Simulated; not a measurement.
# In: electron–phonon coupling

The task, for In: relax the cell, tighten the relaxation for response calculations and compute electron–phonon coupling and what follows from it.

Computed with an electronic-structure code (DFT PBE, scalar-relativistic, plane waves, PAW, unless a step's input says otherwise).

### Step 1. The system as given

It takes space group I4/mmm (No. 139, tetragonal). Conventional cell: a = 3.251 Å, b = 3.251 Å, c = 4.947 Å, α = 90.00°, β = 90.00°, γ = 90.00°. In (site symmetry 4/mmm) is surrounded by 12 In at 3.25 to 3.38 Å.

As a file:

```xyz
1
Lattice="-1.6255 1.6255 2.4737 1.6255 -1.6255 2.4737 1.6255 1.6255 -2.4737" Properties=species:S:1:pos:R:3 pbc="T T T"
In    0.0000    0.0000    0.0000
```

The structure comes from the Crystallography Open Database.

### Step 2. Quick check of gap, pressure and forces

input.yaml

```yaml
crystal:
  lattice:
    - [-1.62547, 1.62547, 2.4737]
    - [1.62547, -1.62547, 2.4737]
    - [1.62547, 1.62547, -2.4737]
  atoms:
    - { symbol: In, position: [0.0, 0.0, 0.0] }
basis:
  ecutwfc: 420
kpoints:
  mp_grid: { grid: [8, 8, 8] }
hamiltonian:
  xc: pbe
scf:
  occupations: { method: gaussian, width: 0.1 }
output:
  forces: true
  stress: true
  eigenvalues: true
```

On the command line:

```
$ dft run input.yaml --threads 2 --pin off --max-ram 5120MiB --backend cpu --events-out ev --progress --plain --runs-dir out
```

Log, shortened:

```text
[...]
SCF converged after 7 iterations
Free energy (F): -5597.832185 eV
[...]
E sigma→0 (E₀):  -5597.831230 eV
Entropy (-TS):   -0.001910 eV (-1.910 meV/atom)
Fermi energy:    10.334881 eV
[...]
--- Forces (eV/Å), atoms counted from 1 ---
  atom   1  In     0.00000000    -0.00000000    -0.00000000
[...]
--- Stress (GPa, compression-positive) ---
        0.485989      -0.000000      -0.000000
       -0.000000       0.485989      -0.000000
       -0.000000       0.000000       4.573252
  P = ⅓ Tr σ = 1.8484 GPa (18.484 kbar)
--- Band table (eV; the first three rows and the last of 59) ---
  k-point 0: bands = ["-4.4480", "-4.3397", "-4.3397", "-4.2575", "-4.1569", "0.7178", "20.8141", "20.8141", "20.9893", "21.8359", "24.2088"]
[...]
```

Run time: 1.2 s. Hardware: 2 threads of Arm Neoverse V1, shared host; peak memory 0.28 GiB.

Read-out: pressure 1.8 GPa, largest force 0.00 eV/Å, gap on this mesh none (metal). The gap decides the next run's mesh: 18×18×18 points.

(Part 1 of 4 ends here.)
